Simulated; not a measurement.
# Cl₂H₄HfN₂: a spread of methods and bases

Aim: run Cl₂H₄HfN₂ under a spread of inputs, and see what each costs and gives.

Method: the settings change from run to run; program: unnamed code, Gaussian basis.

## 1. The relaxed structure

The geometry comes from an earlier relaxation with PBE0-D4 in a triple-zeta def2 set; it is a stationary point, not always the lowest conformer. Hf takes a core potential in def2 sets; no spin-orbit term is included.

9 atoms, charge 0, spin multiplicity 1.

Atoms are counted from 1 here; the program's logs count them from 0.

Bond lengths: N1–Hf2 2.012 Å, N1–H6 1.011 Å, N1–H7 1.009 Å, Hf2–N3 2.008 Å, Hf2–Cl4 2.361 Å, Hf2–Cl5 2.361 Å, N3–H8 1.011 Å, N3–H9 1.011 Å. Angles: Hf2–N1–H6 124.9°, Hf2–N1–H7 126.0°, H6–N1–H7 109.1°, N1–Hf2–N3 105.1°, N1–Hf2–Cl4 109.1°, N1–Hf2–Cl5 109.1°, N3–Hf2–Cl4 110.0°, N3–Hf2–Cl5 110.1°, Cl4–Hf2–Cl5 113.1°, Hf2–N3–H8 125.4°, Hf2–N3–H9 125.4°, H8–N3–H9 109.0°.

## 2. revPBE0/def2-TZVPD

Set apart from the defaults: unrestricted orbitals, coordinates scaled by 1.05, a grid of angular degree 11.

Input file in.yaml:

```yaml
crystal:
  periodic: [false, false, false]
  atoms:
    - {symbol: N, position_ang: [-0.726906, 1.534531, -0.510572]}
    - {symbol: Hf, position_ang: [-0.133594, -0.101639, 0.687617]}
    - {symbol: N, position_ang: [0.943692, -1.370164, -0.606781]}
    - {symbol: Cl, position_ang: [-2.155562, -1.264330, 1.528835]}
    - {symbol: Cl, position_ang: [1.345502, 0.717025, 2.501354]}
    - {symbol: H, position_ang: [-1.292020, 2.365714, -0.167573]}
    - {symbol: H, position_ang: [-0.512082, 1.663071, -1.540550]}
    - {symbol: H, position_ang: [1.996690, -1.358255, -0.742986]}
    - {symbol: H, position_ang: [0.534280, -2.185944, -1.149365]}
basis:
  gaussian: {orbitals: def2-TZVPD, final_grid: {core_spheres: 5, valence_spheres: 4, degree: 11}}
magnetization: {spin_polarized: true, initial_magnetization: 0}
hamiltonian: {xc: {name: revPBE0}}
```

Launch:

```sh
> dft run in.yaml --threads 4 --pin off --events-out ev --progress --plain --max-ram 10444MiB
```

The log of the run:

```text
Functional definition: revPBE0
  name "revPBE0"
  cite "Zhang & Yang, Phys. Rev. Lett. 80, 890 (1998) doi:10.1103/PhysRevLett.80.890"
  cite "Adamo & Barone, J. Chem. Phys. 110, 6158 (1999) doi:10.1063/1.478522"
  cite "Perdew, Burke & Ernzerhof, Phys. Rev. Lett. 77, 3865 (1996) doi:10.1103/PhysRevLett.77.3865"
  parameter a = 0.25
  parameter kappa = 1.245
  parameter beta = 0.06672455060314922
  exchange = (1 - a)*pbe_x(kappa = kappa, mu = beta*pi^2/3) + a*exact_x
  correlation = pbe_c(beta = beta)
1617 factors; their error is unknown
mean field evaluation 1: about -29386.0110 eV, gradient 6.1e1 eV
mean field evaluation 2: about -29298.2323 eV, gradient 1.4e2 eV
mean field evaluation 4: about -29400.0664 eV, gradient 9.5e0 eV
mean field evaluation 8: about -29400.5773 eV, gradient 1.2e0 eV
mean field evaluation 16: about -29400.6466 eV, gradient 3.6e-3 eV
mean field -29400.64658316 eV, -1080.4538334571 hartree, gradient 4.2e-5 eV, S^2 0.000000; 0 other end points of the search recorded, 0 dependent functions left out
reference -29400.64665709 eV, -1080.4538361738 hartree; 32, 32 occupied and 213, 213 virtual orbitals, 1617 factors
Total energy: -29400.64665709 eV, -1080.4538361738 hartree
```

Run time: 6.5 s. Hardware: 4 threads of Arm Neoverse V2, shared host; peak memory 0.95 GiB.

⟨S²⟩ 0.000.

## 3. B3LYP/def2-TZVP

Options: D3(BJ) with three-body dispersion, high accuracy, the search for lower states set to off.

Input file in.yaml:

```yaml
crystal:
  periodic: [false, false, false]
  atoms:
    - {symbol: N, position_ang: [-0.692292, 1.461458, -0.486259]}
    - {symbol: Hf, position_ang: [-0.127232, -0.096799, 0.654874]}
    - {symbol: N, position_ang: [0.898754, -1.304918, -0.577887]}
    - {symbol: Cl, position_ang: [-2.052916, -1.204124, 1.456033]}
    - {symbol: Cl, position_ang: [1.281431, 0.682881, 2.382242]}
    - {symbol: H, position_ang: [-1.230495, 2.253061, -0.159593]}
    - {symbol: H, position_ang: [-0.487697, 1.583878, -1.467190]}
    - {symbol: H, position_ang: [1.901609, -1.293576, -0.707606]}
    - {symbol: H, position_ang: [0.508838, -2.081851, -1.094633]}
basis:
  gaussian: {orbitals: def2-TZVP}
hamiltonian: {xc: {name: B3LYP}, dispersion: d3bjatm}
accuracy: high
scf: {lower_state_search: off}
```

Same command.

The log of the run, shortened:

```text
Functional definition: B3LYP
  name "B3LYP"
  cite "Stephens, Devlin, Chabalowski & Frisch, J. Phys. Chem. 98, 11623 (1994) doi:10.1021/j100096a001"
  cite "Becke, Phys. Rev. A 38, 3098 (1988) doi:10.1103/PhysRevA.38.3098"
  cite "Lee, Yang & Parr, Phys. Rev. B 37, 785 (1988) doi:10.1103/PhysRevB.37.785"
  cite "Vosko, Wilk & Nusair, Can. J. Phys. 58, 1200 (1980) doi:10.1139/p80-159"
[...]
3492 factors; integrals over basis functions are off by at most 1.1e-6 eV
[...]
mean field -29407.75853347 eV, -1080.7151928103 hartree, gradient 9.5e-8 eV, S^2 0.000000; 0 other end points of the search recorded, 0 dependent functions left out
reference -29407.75857955 eV, -1080.7151945037 hartree; 32, 32 occupied and 168, 168 virtual orbitals, 3492 factors
Total energy: -29408.17398659 eV, -1080.7304604310 hartree
Checks for a lower state left out: stability, starts, cluster_reference, orbital_swaps, neighbouring_geometries, increment
```

Run time: 7.5 s. Hardware: 4 threads of Arm Neoverse V2, shared host; peak memory 0.97 GiB.

## 4. B97M-V/def2-SVP

Set apart from the defaults: high accuracy.

Edit in.yaml of step 3 so:

```diff
@@ -13,5 +13,5 @@
 basis:
-  gaussian: {orbitals: def2-TZVP}
-hamiltonian: {xc: {name: B3LYP}, dispersion: d3bjatm}
+  gaussian: {orbitals: def2-SVP}
+hamiltonian: {xc: {name: B97M-V}}
 accuracy: high
-scf: {lower_state_search: off}
+output: {forces: true}
```

Launched as before.

The log of the run, shortened:

```text
Functional definition: B97M-V
  name "B97M-V"
  cite "Mardirossian & Head-Gordon, J. Chem. Phys. 142, 074111 (2015) doi:10.1063/1.4907719"
  cite "Becke, J. Chem. Phys. 107, 8554 (1997) doi:10.1063/1.475007"
  cite "Vydrov & Van Voorhis, J. Chem. Phys. 133, 244103 (2010) doi:10.1063/1.3521275"
  # Of w^i u^j: cxij and so on, Table III.
[...]
  gx(w, u) = cx00 + cx01*u + cx02*u^2 + (cx10 + cx11*u)*w
  gss(w, u) = css00 + css02*u^2 + css10*w + (css32*w^3 + css42*w^4)*u^2
  gos(w, u) = cos00 + cos01*u + cos03*u^3 + cos10*w + cos32*w^3*u^2
[...]
      + integral(e_c_pw_mod_opposite_spin*gos(b97_w_opposite, b97_u_opposite)) + vv10(b, c)
2601 factors; integrals over basis functions are off by at most 1.3e-8 eV
[...]
mean field -29387.12331416 eV, -1079.9568624877 hartree, gradient 3.2e-8 eV, S^2 0.000000; 0 other end points of the search recorded, 0 dependent functions left out
[...]
Total energy: -29387.12332471 eV, -1079.9568628754 hartree
Atom 0 at    -0.692292     1.461458    -0.486259 Å, force     0.042659    -0.075032     0.004973 eV/Å
Atom 1 at    -0.127232    -0.096799     0.654874 Å, force    -0.005496    -0.026444     0.064775 eV/Å
Atom 2 at     0.898754    -1.304918    -0.577887 Å, force    -0.046973     0.068752     0.030335 eV/Å
Atom 3 at    -2.052916    -1.204124     1.456033 Å, force    -0.264234    -0.151285     0.093766 eV/Å
Atom 4 at     1.281431     0.682881     2.382242 Å, force     0.200049     0.111246     0.223076 eV/Å
Atom 5 at    -1.230495     2.253061    -0.159593 Å, force    -0.096091     0.182110    -0.026392 eV/Å
Atom 6 at    -0.487697     1.583878    -1.467190 Å, force    -0.025053     0.130271    -0.177450 eV/Å
Atom 7 at     1.901609    -1.293576    -0.707606 Å, force     0.175296    -0.076093    -0.085132 eV/Å
Atom 8 at     0.508838    -2.081851    -1.094633 Å, force     0.019843    -0.163524    -0.127952 eV/Å
Dipole moment:     0.160955     0.059538    -0.698402 e Å
```

It took 43 s on 4 threads of Arm Neoverse V2, shared host; peak memory 0.84 GiB.

Largest force 0.320 eV/Å, dipole 3.45 D.

## 5. r2SCANh/x2c-TZVPPall

Options: multiplicity 3, coordinates scaled by 0.96, D4 dispersion.

Input file in.yaml:

```yaml
crystal:
  periodic: [false, false, false]
  atoms:
    - {symbol: N, position_ang: [-0.664600, 1.403000, -0.466809]}
    - {symbol: Hf, position_ang: [-0.122143, -0.092927, 0.628679]}
    - {symbol: N, position_ang: [0.862804, -1.252721, -0.554771]}
    - {symbol: Cl, position_ang: [-1.970799, -1.155959, 1.397792]}
    - {symbol: Cl, position_ang: [1.230173, 0.655566, 2.286953]}
    - {symbol: H, position_ang: [-1.181275, 2.162938, -0.153210]}
    - {symbol: H, position_ang: [-0.468189, 1.520522, -1.408503]}
    - {symbol: H, position_ang: [1.825545, -1.241833, -0.679302]}
    - {symbol: H, position_ang: [0.488485, -1.998577, -1.050848]}
basis:
  gaussian: {orbitals: x2c-TZVPPall}
magnetization: {spin_polarized: true, initial_magnetization: 2}
hamiltonian: {xc: {name: r2SCANh}, dispersion: d4}
```

The command is unchanged.

The log of the run, shortened:

```text
Functional definition: r2SCANh
  name "r2SCANh"
  cite "Bursch, Neugebauer, Ehlert & Grimme, J. Chem. Phys. 156, 134105 (2022) doi:10.1063/5.0086040"
  cite "Furness, Kaplan, Ning, Perdew & Sun, J. Phys. Chem. Lett. 11, 8208 (2020) doi:10.1021/acs.jpclett.0c02405"
  cite "Furness, Kaplan, Ning, Perdew & Sun, J. Phys. Chem. Lett. 11, 9248 (2020) doi:10.1021/acs.jpclett.0c03077"
  parent r2scan
[...]
2008 factors; their error is unknown
[...]
mean field -438526.57523655 eV, -16115.5543959544 hartree, gradient 2.1e-6 eV, S^2 2.011808; 10 other end points of the search recorded, 0 dependent functions left out
reference -438526.57526986 eV, -16115.5543971787 hartree; 63, 61 occupied and 236, 238 virtual orbitals, 2008 factors
Total energy: -438526.64032754 eV, -16115.5567880042 hartree
Relativity: scalar
```

Wall time 3.6 min (4 threads of Arm Neoverse V2, shared host); peak memory 2.4 GiB.

⟨S²⟩ 2.012.

## 6. r2SCAN50/def2-mTZVPP

Options: unrestricted orbitals, D3(BJ) dispersion, high accuracy.

Input file in.yaml:

```yaml
crystal:
  periodic: [false, false, false]
  atoms:
    - {symbol: N, position_ang: [-0.692292, 1.461458, -0.486259]}
    - {symbol: Hf, position_ang: [-0.127232, -0.096799, 0.654874]}
    - {symbol: N, position_ang: [0.898754, -1.304918, -0.577887]}
    - {symbol: Cl, position_ang: [-2.052916, -1.204124, 1.456033]}
    - {symbol: Cl, position_ang: [1.281431, 0.682881, 2.382242]}
    - {symbol: H, position_ang: [-1.230495, 2.253061, -0.159593]}
    - {symbol: H, position_ang: [-0.487697, 1.583878, -1.467190]}
    - {symbol: H, position_ang: [1.901609, -1.293576, -0.707606]}
    - {symbol: H, position_ang: [0.508838, -2.081851, -1.094633]}
basis:
  gaussian: {orbitals: def2-mTZVPP}
magnetization: {spin_polarized: true, initial_magnetization: 0}
hamiltonian: {xc: {name: r2SCAN50}, dispersion: d3bj}
accuracy: high
output: {forces: true}
```

Launched as before.

The log of the run, shortened:

```text
Warning: the engine holds no damping parameters fitted to this dispersion correction and functional, so the run takes those fitted to r2scan50 beside the three-body term, which d3bj leaves out (hamiltonian.dispersion, under Limitations)
Functional definition: r2SCAN50
  name "r2SCAN50"
  cite "Bursch, Neugebauer, Ehlert & Grimme, J. Chem. Phys. 156, 134105 (2022) doi:10.1063/5.0086040"
  cite "Furness, Kaplan, Ning, Perdew & Sun, J. Phys. Chem. Lett. 11, 8208 (2020) doi:10.1021/acs.jpclett.0c02405"
  cite "Furness, Kaplan, Ning, Perdew & Sun, J. Phys. Chem. Lett. 11, 9248 (2020) doi:10.1021/acs.jpclett.0c03077"
  parent r2scan
[...]
3114 factors; integrals over basis functions are off by at most 8.3e-8 eV
[...]
mean field -29399.35507588 eV, -1080.4063714399 hartree, gradient 6.0e-8 eV, S^2 0.000000; 0 other end points of the search recorded, 0 dependent functions left out
[...]
reference -29399.35507701 eV, -1080.4063714816 hartree; 32, 32 occupied and 126, 126 virtual orbitals, 3114 factors
Total energy: -29399.44922258 eV, -1080.4098312674 hartree
Atom 0 at    -0.692292     1.461458    -0.486259 Å, force    -0.074032     0.204373    -0.141123 eV/Å
Atom 1 at    -0.127232    -0.096799     0.654874 Å, force     0.052640     0.067062    -0.334351 eV/Å
Atom 2 at     0.898754    -1.304918    -0.577887 Å, force     0.141129    -0.180344    -0.138955 eV/Å
Atom 3 at    -2.052916    -1.204124     1.456033 Å, force    -0.048192    -0.034056     0.026223 eV/Å
Atom 4 at     1.281431     0.682881     2.382242 Å, force     0.038725     0.014923     0.050685 eV/Å
Atom 5 at    -1.230495     2.253061    -0.159593 Å, force     0.221074    -0.323800    -0.138406 eV/Å
Atom 6 at    -0.487697     1.583878    -1.467190 Å, force    -0.083735    -0.054287     0.407251 eV/Å
Atom 7 at     1.901609    -1.293576    -0.707606 Å, force    -0.409655    -0.009018     0.054704 eV/Å
Atom 8 at     0.508838    -2.081851    -1.094633 Å, force     0.162046     0.315148     0.213973 eV/Å
Dipole moment:     0.155243     0.059132    -0.677084 e Å
```

Run time: 29 s. Hardware: 4 threads of Arm Neoverse V2, shared host; peak memory 1.4 GiB.

Largest force 0.419 eV/Å, dipole 3.35 D, ⟨S²⟩ 0.000.

## 7. revPBE0/def2-TZVPP

Options: D3(BJ) dispersion, high accuracy.

Edit in.yaml of step 6 so:

```diff
@@ -13,6 +13,4 @@
 basis:
-  gaussian: {orbitals: def2-mTZVPP}
-magnetization: {spin_polarized: true, initial_magnetization: 0}
-hamiltonian: {xc: {name: r2SCAN50}, dispersion: d3bj}
+  gaussian: {orbitals: def2-TZVPP}
+hamiltonian: {xc: {name: revPBE0}, dispersion: d3bj}
 accuracy: high
-output: {forces: true}
```

Launched as before.

The log of the run, shortened:

```text
Functional definition: revPBE0
  name "revPBE0"
  cite "Zhang & Yang, Phys. Rev. Lett. 80, 890 (1998) doi:10.1103/PhysRevLett.80.890"
  cite "Adamo & Barone, J. Chem. Phys. 110, 6158 (1999) doi:10.1063/1.478522"
  cite "Perdew, Burke & Ernzerhof, Phys. Rev. Lett. 77, 3865 (1996) doi:10.1103/PhysRevLett.77.3865"
[...]
4355 factors; integrals over basis functions are off by at most 1.2e-6 eV
[...]
mean field -29401.32212607 eV, -1080.4786592011 hartree, gradient 4.1e-8 eV, S^2 0.000000; 0 other end points of the search recorded, 0 dependent functions left out
reference -29401.32212995 eV, -1080.4786593436 hartree; 32, 32 occupied and 226, 226 virtual orbitals, 4355 factors
Total energy: -29401.75649094 eV, -1080.4946218157 hartree
```

Run time: 18 s. Hardware: 4 threads of Arm Neoverse V2, shared host; peak memory 1.9 GiB.

## 8. B97/def2-mTZVPP

Edit in.yaml of step 7 so:

```diff
@@ -13,4 +13,4 @@
 basis:
-  gaussian: {orbitals: def2-TZVPP}
-hamiltonian: {xc: {name: revPBE0}, dispersion: d3bj}
-accuracy: high
+  gaussian: {orbitals: def2-mTZVPP}
+hamiltonian: {xc: {name: B97}}
+output: {forces: true}
```

Same command.

The log of the run, shortened:

```text
Functional definition: B97
  name "B97"
  cite "Becke, J. Chem. Phys. 107, 8554 (1997) doi:10.1063/1.475007"
[...]
      + integral(e_c_pw_opposite_spin*poly(b97_u_opposite, cos0, cos1, cos2))
1421 factors; their error is unknown
[...]
mean field -29401.41490951 eV, -1080.4820689298 hartree, gradient 4.0e-5 eV, S^2 0.000000; 0 other end points of the search recorded, 0 dependent functions left out
[...]
reference -29401.41493268 eV, -1080.4820697812 hartree; 32, 32 occupied and 126, 126 virtual orbitals, 1421 factors
Total energy: -29401.41493268 eV, -1080.4820697812 hartree
Atom 0 at    -0.692292     1.461458    -0.486259 Å, force    -0.026283     0.091753    -0.087283 eV/Å
Atom 1 at    -0.127232    -0.096799     0.654874 Å, force     0.022325    -0.009865    -0.068097 eV/Å
Atom 2 at     0.898754    -1.304918    -0.577887 Å, force     0.058403    -0.053854    -0.099170 eV/Å
Atom 3 at    -2.052916    -1.204124     1.456033 Å, force    -0.335653    -0.190501     0.139516 eV/Å
Atom 4 at     1.281431     0.682881     2.382242 Å, force     0.244331     0.137507     0.300946 eV/Å
Atom 5 at    -1.230495     2.253061    -0.159593 Å, force    -0.070109     0.108701     0.029705 eV/Å
Atom 6 at    -0.487697     1.583878    -1.467190 Å, force     0.014800     0.033910    -0.124580 eV/Å
Atom 7 at     1.901609    -1.293576    -0.707606 Å, force     0.128911    -0.012240    -0.022709 eV/Å
Atom 8 at     0.508838    -2.081851    -1.094633 Å, force    -0.036725    -0.105412    -0.068329 eV/Å
Dipole moment:     0.154547     0.057690    -0.671779 e Å
```

Wall time 6 s (4 threads of Arm Neoverse V2, shared host); peak memory 0.53 GiB.

Largest force 0.411 eV/Å, dipole 3.32 D.

## 9. PBEsol/def2-TZVPP

Options: charge +1, multiplicity 2, restricted open-shell orbitals, coordinates scaled by 0.92, D4 dispersion, high accuracy.

Input file in.yaml:

```yaml
crystal:
  periodic: [false, false, false]
  atoms:
    - {symbol: N, position_ang: [-0.636908, 1.344541, -0.447358]}
    - {symbol: Hf, position_ang: [-0.117054, -0.089055, 0.602484]}
    - {symbol: N, position_ang: [0.826854, -1.200525, -0.531656]}
    - {symbol: Cl, position_ang: [-1.888683, -1.107794, 1.339551]}
    - {symbol: Cl, position_ang: [1.178916, 0.628251, 2.191663]}
    - {symbol: H, position_ang: [-1.132055, 2.072816, -0.146826]}
    - {symbol: H, position_ang: [-0.448681, 1.457167, -1.349815]}
    - {symbol: H, position_ang: [1.749480, -1.190090, -0.650997]}
    - {symbol: H, position_ang: [0.468131, -1.915303, -1.007063]}
basis:
  gaussian: {orbitals: def2-TZVPP}
total_charge: 1
magnetization: {spin_polarized: false, initial_magnetization: 1}
hamiltonian: {xc: {name: PBEsol}, dispersion: d4}
accuracy: high
```

Same command.

The log of the run, shortened:

```text
Functional definition: PBEsol
  name "PBEsol"
  cite "Perdew et al., Phys. Rev. Lett. 100, 136406 (2008) doi:10.1103/PhysRevLett.100.136406"
  cite "Perdew, Burke & Ernzerhof, Phys. Rev. Lett. 77, 3865 (1996) doi:10.1103/PhysRevLett.77.3865"
  parent pbesol
[...]
4327 factors; integrals over basis functions are off by at most 1.2e-6 eV
[...]
mean field -29330.00344841 eV, -1077.8577461388 hartree, gradient 8.9e-9 eV, S^2 0.750000; 9 other end points of the search recorded, 0 dependent functions left out
reference -29330.00345251 eV, -1077.8577462893 hartree; 32, 31 occupied and 226, 227 virtual orbitals, 4327 factors
Total energy: -29330.08720991 eV, -1077.8608243170 hartree
```

Run time: 45 s. Hardware: 4 threads of Arm Neoverse V2, shared host; peak memory 2 GiB.

## 10. All runs side by side

| level | charge | multiplicity | geometry | functions | energy (eV) | time |
| --- | --- | --- | --- | --- | --- | --- |
| revPBE0/def2-TZVPD | 0 | 1 | scaled | 245 | -29400.647 | 6.5 s |
| B3LYP/def2-TZVP | 0 | 1 | relaxed | 200 | -29408.174 | 7.5 s |
| B97M-V/def2-SVP | 0 | 1 | relaxed | 116 | -29387.123 | 43 s |
| r2SCANh/x2c-TZVPPall | 0 | 3 | scaled | 299 | -438526.640 | 3.6 min |
| r2SCAN50/def2-mTZVPP | 0 | 1 | relaxed | 158 | -29399.449 | 29 s |
| revPBE0/def2-TZVPP | 0 | 1 | relaxed | 258 | -29401.756 | 18 s |
| B97/def2-mTZVPP | 0 | 1 | relaxed | 158 | -29401.415 | 6 s |
| PBEsol/def2-TZVPP | 1 | 2 | scaled | 258 | -29330.087 | 45 s |

## 11. Results

| quantity | value |
| --- | --- |
| runs | 8 |
| quickest | B97/def2-mTZVPP, 6 s |
| slowest | r2SCANh/x2c-TZVPPall, 3.6 min |
| spread of total energies, same state and geometry | 21.1 eV |
| dipole, same state and geometry | 3.32 to 3.45 D |

**Reading.** r2SCANh/x2c-TZVPPall took 35 times as long as B97/def2-mTZVPP. The jobs differ in tasks and options as well as level. Total energies at one charge and spin differ by 21 eV between levels, so only differences within one level mean anything. At that geometry and state the dipole changes by 4 % between the lowest and highest value.
